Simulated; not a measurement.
# C: W on a C site, part 2 of 4

What does W on a C site do to the electrons of C (R-3m host)? The defect is relaxed in a supercell and its densities are compared with the perfect crystal's.

DFT PBE, scalar-relativistic, plane waves, PAW. Earlier steps stand in the parts before.

## (4) The neutral defect

Contents of input.yaml:

```yaml
crystal:
  lattice:
    - [-4.912115, -2.836011, 6.694023]
    - [4.912115, -2.836011, 6.694023]
    - [0.0, 5.672022, 6.694023]
  atoms:
    - { symbol: W, position: [0.9879992889, 0.2424732623, 0.2151374635], spin: 0.5 }
    - { symbol: C, position: [0.4187896424, 0.1653381759, 0.1763567736] }
    - { symbol: C, position: [0.6616683364, 0.4215595117, 0.1561195815] }
    - { symbol: C, position: [0.9173951802, 0.6666074652, 0.1763004205] }
    - { symbol: C, position: [0.6662847782, 0.170666749, 0.4132529586] }
    - { symbol: C, position: [0.9201739494, 0.4201379404, 0.4315688237] }
    - { symbol: C, position: [0.917175812, 0.1650658807, 0.6769801956] }
    - { symbol: C, position: [0.172856864, 0.4206101055, 0.1800532432] }
    - { symbol: C, position: [0.4118739948, 0.6639890442, 0.1534432581] }
    - { symbol: C, position: [0.6648107059, 0.912705743, 0.1737489637] }
    - { symbol: C, position: [0.1722216731, 0.1679487491, 0.4314293632] }
    - { symbol: C, position: [0.4150788715, 0.4174418346, 0.4062051845] }
    - { symbol: C, position: [0.6637457421, 0.6620691014, 0.4229365609] }
    - { symbol: C, position: [0.9189169249, 0.918466283, 0.4134484336] }
    - { symbol: C, position: [0.4129649128, 0.1653403027, 0.6529586369] }
    - { symbol: C, position: [0.6637586572, 0.4118767882, 0.6728991803] }
    - { symbol: C, position: [0.9132708301, 0.6648956113, 0.6528123497] }
    - { symbol: C, position: [0.6647390392, 0.1627336393, 0.9234303076] }
    - { symbol: C, position: [0.9141172384, 0.4205660143, 0.9014516524] }
    - { symbol: C, position: [0.1702105005, 0.9145819641, 0.1568337847] }
    - { symbol: C, position: [0.1655447976, 0.6672139629, 0.4062859056] }
    - { symbol: C, position: [0.414167004, 0.9117056912, 0.4229232529] }
    - { symbol: C, position: [0.1649300221, 0.4169183629, 0.6549435853] }
    - { symbol: C, position: [0.4115782117, 0.6595028938, 0.670400485] }
    - { symbol: C, position: [0.6628490206, 0.9148162478, 0.6543408584] }
    - { symbol: C, position: [0.1690623982, 0.166609277, 0.9020764521] }
    - { symbol: C, position: [0.4142549363, 0.4120056352, 0.9226382464] }
    - { symbol: C, position: [0.6608644092, 0.664011773, 0.9015242284] }
    - { symbol: C, position: [0.914814175, 0.9126002437, 0.9233972642] }
    - { symbol: C, position: [0.1639439302, 0.9116485215, 0.6728516763] }
    - { symbol: C, position: [0.1640917974, 0.662099449, 0.9225719367] }
    - { symbol: C, position: [0.4122923903, 0.9131302207, 0.9018356178] }
    - { symbol: C, position: [0.5821751321, 0.0798172922, 0.0907355712] }
    - { symbol: C, position: [0.8331554321, 0.3557375386, 0.0740139356], spin: 0.2 }
    - { symbol: C, position: [0.8408010665, 0.0928044957, 0.3503580345], spin: 0.2 }
    - { symbol: C, position: [0.1047728311, 0.0863873555, 0.0751772673], spin: 0.2 }
    - { symbol: C, position: [0.336006269, 0.3324341172, 0.0928838513] }
    - { symbol: C, position: [0.5762941002, 0.5820055853, 0.0686140188] }
    - { symbol: C, position: [0.8318837425, 0.8300200972, 0.090686761] }
    - { symbol: C, position: [0.3353839212, 0.0818618311, 0.3433970828] }
    - { symbol: C, position: [0.5829740001, 0.3364998422, 0.3252750363] }
    - { symbol: C, position: [0.8339069182, 0.5832592498, 0.3434006192] }
    - { symbol: C, position: [0.5792791192, 0.0822715606, 0.5723742032] }
    - { symbol: C, position: [0.8338222369, 0.3322408607, 0.5944036867] }
    - { symbol: C, position: [0.8317526424, 0.0796368371, 0.8406200542] }
    - { symbol: C, position: [0.0845098638, 0.5837195527, 0.0928115155] }
    - { symbol: C, position: [0.3302287123, 0.8288067305, 0.068990614] }
    - { symbol: C, position: [0.0931913443, 0.3409960239, 0.3528838648] }
    - { symbol: C, position: [0.3311723729, 0.5831924089, 0.3219910229] }
    - { symbol: C, position: [0.5803788254, 0.8283013951, 0.3388986415] }
    - { symbol: C, position: [0.0843103234, 0.0817027921, 0.5942562433] }
    - { symbol: C, position: [0.3315888982, 0.3336233686, 0.5721657516] }
    - { symbol: C, position: [0.5793071887, 0.5772860255, 0.5881519458] }
    - { symbol: C, position: [0.8303004517, 0.831305706, 0.572366645] }
    - { symbol: C, position: [0.3305785034, 0.0801891284, 0.817163171] }
    - { symbol: C, position: [0.5803090637, 0.3278422591, 0.8390304633] }
    - { symbol: C, position: [0.8278652652, 0.5822991009, 0.8167290587] }
    - { symbol: C, position: [0.0848960023, 0.8354040882, 0.3256610588] }
    - { symbol: C, position: [0.0815811592, 0.5835436006, 0.5720830199] }
    - { symbol: C, position: [0.3293562824, 0.8272284738, 0.5881299406] }
    - { symbol: C, position: [0.0823765593, 0.3343309872, 0.8212483368] }
    - { symbol: C, position: [0.3294375998, 0.5773402347, 0.8380816475] }
    - { symbol: C, position: [0.5784708737, 0.8304835026, 0.8189672898] }
    - { symbol: C, position: [0.0799267561, 0.8281796569, 0.83898287] }
magnetization:
  spin_polarized: true
basis:
  ecutwfc: 420
  fft_grid_basis: typed
kpoints:
  mp_grid: { grid: [3, 3, 3] }
hamiltonian:
  xc: pbe
  pseudopotentials: { kind: paw }
scf:
  occupations: { method: gaussian, width: 0.05 }
output:
  forces: true
  stress: false
  eigenvalues: true
  bader: true
  write_density: true
  volumetric_format: npy
  populations: true
```

The run is started by

```
$ dft run input.yaml --threads 4 --pin off --max-ram 10240MiB --backend cpu --events-out ev --progress --plain --runs-dir out
```

Output:

```text
Warning: RAYON_NUM_THREADS=4 ignored (pool sized by the plan → 4); use --threads N
Engine: dft, x86_64-unknown-linux-gnu
Pseudopotentials: kind: paw
Pseudopotential: W, paw, valence charge 14, recommended cutoff 420 eV (normal), W.paw
Pseudopotential: C, paw, valence charge 4, recommended cutoff 420 eV (normal), C.paw
Functional definition: PBE
  parameter kappa = 0.804
  parameter beta = 0.06672455060314922
  exchange = pbe_x(kappa = kappa, mu = beta*pi^2/3)
  correlation = pbe_c(beta = beta)
Crystal: 64 atoms, lattice volume = 559.519 Å³
Basis set: ecut = 420 eV, 10931 PW (Γ), exchange–correlation on 120×120×120 points (8 copies of the dense FFT grid, shifted against one another)
Bands: 198, of which v1, the nominal top of the filled ones, is band 133 counted from 1 (132 counted from 0)
Symmetry: 1 space group operations
Space group: P1 (ITA 1), of the structure as read, at distance tolerance 8.2e-5 Å
Magnetic group: BNS 1.1 (UNI 1), of the structure as read, at distance tolerance 8.2e-5 Å
k-points: 14 of 27 (time reversal used)
Non-local potential: W, projectors of the file, l = 0: 3, l = 1: 2, l = 2: 2, l = 3: 1
Non-local potential: C, projectors of the file, l = 0: 2, l = 1: 2, l = 2: 1
PAW form: soft (Blöchl's): semilocal exchange-correlation on the pseudo side does not see the compensation charge
PAW one-centre angular grid: W, 590 points (default); XC on 64 Gauss nodes
PAW one-centre angular grid: C, 110 points (default); XC on 64 Gauss nodes
Initial density: superposition of atomic densities (chi_scale 0.1, normalization cell)
Starting moments: Σ|m| = 1.1 μB on 4 of 64 sites
Initial wavefunctions: pseudopotential atomic-orbital guess
Functional: x = pbe(κ = 0.804, μ = 0.2195149727645171), c = pbe(β = 0.06672455060314922)
SCF iter   1: F=—  HF=-26198.355987 eV  |F-HF|=—  |Δ(HF+E_count)|=         —  Δρ=6.74e-2 (↑6.72e-2 ↓6.74e-2)  dr2=9.88e1  dr2_m=5.19e-2  M=0.513 μB ∫|m|=0.538 μB  β_m=0.30  ethr=3.10e-3  ⟨swp⟩=6.1  Hψ=24800  notcnv=0  defer=1089
Mixer restart at iter 1: flushing history
preconditioner: auto → Kerker (q_TF=auto, 2.410 Å⁻¹)  [metal: Δε(μ)=0.006 eV  Ē_g=15.987 eV  σ=0.050 eV  W_gap=0.07  n_scr=142 (ndim 8)  ℏωp=25.2 eV  f_vac=0.000  D(μ)=11.33/eV (n_scr^D=58)]
spin=Collinear: Kerker preconditioning applied to the charge; magnetization (m = ρ↑ − ρ↓) channel mixes plain (no charge-response kernel on spin).
SCF iter   2: F=—  HF=-26193.055518 eV  |F-HF|=—  |Δ(HF+E_count)|=    5.30e0  Δρ=5.03e-2 (↑4.97e-2 ↓5.03e-2)  dr2=5.62e1  dr2_m=5.34e-2  M=1.095 μB ∫|m|=1.143 μB  β_m=0.65  ethr=3.10e-3  ⟨swp⟩=2.2  Hψ=8784  notcnv=0  defer=1624
[... 10 lines left out ...]
SCF iter  13: F=—  HF=-26185.658875 eV  |F-HF|=—  |Δ(HF+E_count)|=   1.09e-7  Δρ=4.12e-6 (↑4.12e-6 ↓3.80e-6)  dr2=4.26e-7  dr2_m=8.79e-9  M=1.671 μB ∫|m|=2.318 μB  β_m=0.98  ethr=1.44e-9  ⟨swp⟩=2.0  Hψ=8711  notcnv=0  defer=1626
SCF iter  14: F=—  HF=-26185.658875 eV  |F-HF|=—  |Δ(HF+E_count)|=   7.58e-8  Δρ=1.57e-6 (↑1.57e-6 ↓1.42e-6)  dr2=9.01e-8  dr2_m=1.42e-9  M=1.671 μB ∫|m|=2.318 μB  β_m=0.99  ethr=1.60e-10  ⟨swp⟩=2.0  Hψ=9007  notcnv=0  defer=1626
SCF iter  15: F=-26185.658875 eV  HF=-26185.658875 eV  |F-HF|=1.20e-8  |Δ(HF+E_count)|=   8.05e-9  Δρ=7.34e-7 (↑6.46e-7 ↓7.34e-7)  dr2=2.62e-8  dr2_m=1.16e-10  M=1.671 μB ∫|m|=2.318 μB  ethr=3.39e-11  ⟨swp⟩=23.6  Hψ=44741  notcnv=0
SCF 1 converged in 15 iterations: F = -26185.658875 eV  dr2 = 2.62e-8
SCF converged after 15 iterations
Magnetization: 1.6712 μB (133.8356 up, 132.1644 down)
Absolute magnetization: 2.3179 μB (∫|ρ↑−ρ↓|, with the PAW one-centre terms)
Spin contamination: 0.0498 ħ² per cell (⟨S²⟩ above its minimum at these occupations)
[... 111 lines left out ...]
    19      C      3.9754     0.0640
    20      C      3.9678     0.0274
    21      C      3.9647     0.0046
    22      C      3.9688     0.0310
    23      C      3.9656     0.0029
    24      C      3.9763     0.0525
    25      C      3.9720     0.0529
    26      C      3.9671     0.0090
    27      C      3.9767     0.0518
    28      C      3.9582     0.0085
    29      C      3.9644     0.0058
    30      C      3.9670     0.0082
    31      C      3.9771     0.0538
    32      C      3.9641     0.0011
    33      C      4.1463    -0.0629
    34      C      4.1499    -0.0661
    35      C      4.1453    -0.0640
    36      C      3.9787     0.0039
    37      C      3.9692    -0.0145
    38      C      3.9646     0.0019
    39      C      3.9765     0.0029
    40      C      3.9857    -0.0280
    41      C      3.9792     0.0040
    42      C      3.9689    -0.0162
    43      C      3.9687    -0.0003
    44      C      3.9629    -0.0011
    45      C      3.9816     0.0051
    46      C      3.9689    -0.0155
    47      C      4.0453    -0.0016
    48      C      3.9764    -0.0180
    49      C      3.9633     0.0001
    50      C      3.9686    -0.0004
    51      C      3.9771    -0.0188
    52      C      3.9629     0.0010
    53      C      3.9687    -0.0165
    54      C      3.9703    -0.0124
    55      C      3.9641    -0.0005
    56      C      3.9705    -0.0119
    57      C      3.9849    -0.0287
    58      C      3.9771    -0.0185
    59      C      3.9627     0.0007
    60      C      3.9907    -0.0261
    61      C      3.9636     0.0034
    62      C      3.9638    -0.0217
    63      C      3.9640    -0.0001
  spilling = 0.008127 (of n_electrons = 266.000000)
--- Bader charges: 64 sites ---
  site symbol  charge [e]  shift [e]    m [muB]
     0      W      1.5604     0.0032     1.1094
     1      C      0.0027     0.0001     0.0099
     2      C     -0.0138     0.0019     0.0519
     3      C      0.0009     0.0002     0.0096
     4      C     -0.0129     0.0016     0.0550
     5      C     -0.0725     0.0020     0.0102
     6      C      0.0068     0.0002     0.0051
     7      C     -0.1115     0.0027     0.0146
     8      C     -0.0037     0.0003     0.0291
     9      C      0.0055     0.0001     0.0053
    10      C     -0.0664     0.0018     0.0101
    11      C     -0.0071     0.0006     0.0221
    12      C      0.0067     0.0006     0.0045
    13      C     -0.0124     0.0015     0.0559
    14      C     -0.0042     0.0005     0.0254
    15      C      0.0062     0.0006     0.0056
    16      C     -0.0041     0.0005     0.0272
    17      C      0.0052     0.0002     0.0076
    18      C     -0.0194     0.0026     0.0446
    19      C     -0.0128     0.0017     0.0543
    20      C     -0.0071     0.0006     0.0220
    21      C      0.0066     0.0006     0.0042
    22      C     -0.0067     0.0005     0.0251
    23      C      0.0049     0.0005     0.0030
    24      C     -0.0055     0.0003     0.0445
    25      C     -0.0191     0.0025     0.0461
    26      C      0.0061     0.0007     0.0082
    27      C     -0.0058     0.0003     0.0440
    28      C      0.0052     0.0002     0.0074
    29      C      0.0063     0.0005     0.0052
    30      C      0.0062     0.0007     0.0076
    31      C     -0.0056     0.0003     0.0458
    32      C      0.0096     0.0011     0.0022
    33      C     -0.3340     0.0031    -0.0193
    34      C     -0.3271     0.0034    -0.0195
    35      C     -0.3327     0.0030    -0.0196
    36      C     -0.0109     0.0001     0.0076
    37      C     -0.0042     0.0001    -0.0073
    38      C      0.0097     0.0011     0.0028
    39      C     -0.0061     0.0002     0.0048
    40      C     -0.0159     0.0002    -0.0177
    41      C     -0.0094     0.0001     0.0060
    42      C     -0.0052     0.0002    -0.0088
    43      C      0.0041     0.0004     0.0021
    44      C      0.0090     0.0009     0.0002
    45      C     -0.0147     0.0001     0.0086
    46      C     -0.0045     0.0002    -0.0080
    47      C     -0.1704     0.0024     0.0115
    48      C     -0.0073     0.0002    -0.0126
    49      C      0.0059     0.0004     0.0010
    50      C      0.0041     0.0004     0.0018
    51      C     -0.0061     0.0004    -0.0133
    52      C      0.0045     0.0001     0.0016
    53      C     -0.0054     0.0003    -0.0090
    54      C     -0.0036     0.0001    -0.0058
    55      C      0.0060     0.0005     0.0010
    56      C     -0.0035     0.0001    -0.0055
    57      C     -0.0151     0.0002    -0.0183
    58      C     -0.0063     0.0004    -0.0130
    59      C      0.0045     0.0001     0.0012
    60      C     -0.0211     0.0003    -0.0162
    61      C      0.0042     0.0001     0.0038
    62      C     -0.0033     0.0005    -0.0130
    63      C      0.0060     0.0005     0.0012
  estimated error of the sums over rays = 6.4e-4 e
```

It took 5.1 min on 4 threads of Intel Xeon 6975P-C (Granite Rapids), shared host; peak memory 3.8 GiB.

Spin density, up less down.

Spin density, up less down in a lattice plane of the grid's cell (edges 8.77 and 8.77 Å, at 0.163 of the third edge), which holds C.

Ten even steps from '0' (-16.42 × 10⁻³ e/Å³) to '9' (343.99 × 10⁻³ e/Å³):
```
000111000000000000000000
000111000000000000000000
000010000000000000000000
000000000000000000000000
000000000000000000000000
000000000000000000000000
000000000100000000000000
000000000000000000000000
000000000000000000000000
000000000000000000000000
000000000000000011000000
100000000000000111000011
310000000000000010000023
620000000000000000000014
963110000000000000000003
566310000000000000000002
002210000000000000000000
000000000000000000000000
000000000000000000000000
000000000000000000000000
```
Columns run along the first of these edges and rows up along the second, over one cell in 24 and 20 even steps from the bottom left corner. Atoms in the plane (fractional): C at (0.42, 0.18), C at (0.67, 0.41), C at (0.92, 0.68), C at (0.17, 0.43), C at (0.41, 0.65), C at (0.66, 0.92), C at (0.17, 0.90).

**What does the spin density show?**

The supercell carries 1.7 μB.
The unpaired spin is localised: about 80 % lies on the atoms within 3.2 Å of the site, which are 20 % of all atoms; mostly on one W atom 1.3 Å from the site (65 %).

Density of the defect cell less that of the perfect one in a lattice plane of the grid's cell (edges 8.77 and 8.77 Å, at 0.163 of the third edge), which holds C.

Ten even steps from '0' (-1.54 e/Å³) to '9' (3.24 e/Å³):
```
333332233333333333333333
333332223333333333333333
333334322333333332233333
333333332223333333333333
333333333222333333333333
333333333322233333333333
333333333332223333333333
233333333343322333333322
223333333333333333333333
323333333333333323333333
332233333333333333333333
332223333333333333333333
333222233333333333334444
643332223333333333233456
985333333333333333321137
785333333333333333321003
244433333233333333322000
134433333322233333332210
223333333333233333333322
332233333333333333333333
```
Columns run along the first of these edges and rows up along the second, over one cell in 24 and 20 even steps from the bottom left corner. Atoms in the plane (fractional): C at (0.42, 0.18), C at (0.67, 0.41), C at (0.92, 0.68), C at (0.17, 0.43), C at (0.41, 0.65), C at (0.66, 0.92), C at (0.17, 0.90).

(Continued in part 3 of 4.)
